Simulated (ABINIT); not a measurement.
Crystal: HfTeS.

```
CELL_PARAMETERS angstrom
3.81538 0.00000 0.00000
-1.90769 3.30422 0.00000
0.00000 0.00000 6.60612
ATOMIC_POSITIONS crystal
Hf 0.33333 0.66667 0.02986
Te 0.00000 0.00000 0.74743
S 0.66667 0.33333 0.22271
```

The cell comes from a database or a generator and needn't be the stable form of this composition.

Base run:

* Program: ABINIT 10.8.3 (patched build)
* Functional: LDA
* Potentials or basis: JTH PAW LDA v2.0
* Cutoff: 544 eV
* k mesh: 8 × 8 × 4
* Occupations: fermi-dirac, width 0.05 eV
* Spin: no spin polarisation

Its results: band gap on the k mesh none (metal or under the smearing width); pressure -4.1 GPa; largest force 0.305 eV/Å.

**Question.** The run is repeated on the same cell with these changes: functional from LDA to PBEsol; potentials or basis from JTH PAW LDA v2.0 to PseudoDojo NC SR PBEsol v0.4.1 standard; cutoff from 544 eV to 1088 eV; valence electrons from 24 to 34. What comes out?

**Answer.** Band gap on the k mesh none (metal or under the smearing width); pressure -1.9 GPa; largest force 0.150 eV/Å.

Caveats: this functional lacks dispersion, which binds the layers, so the pressure and a relaxed spacing across them are unreliable (some runs).

Not every run made on this cell is shown here.

Wall-clock times with 3 atoms in the input: LDA band structure, 1.7 min; PBEsol band structure, 7.5 min. They ran on one thread of Arm Neoverse V2. Launch command: `abinit run.abi > log 2>&1`. This isn't a like-for-like benchmark. The hosts were shared, so the times are rough.
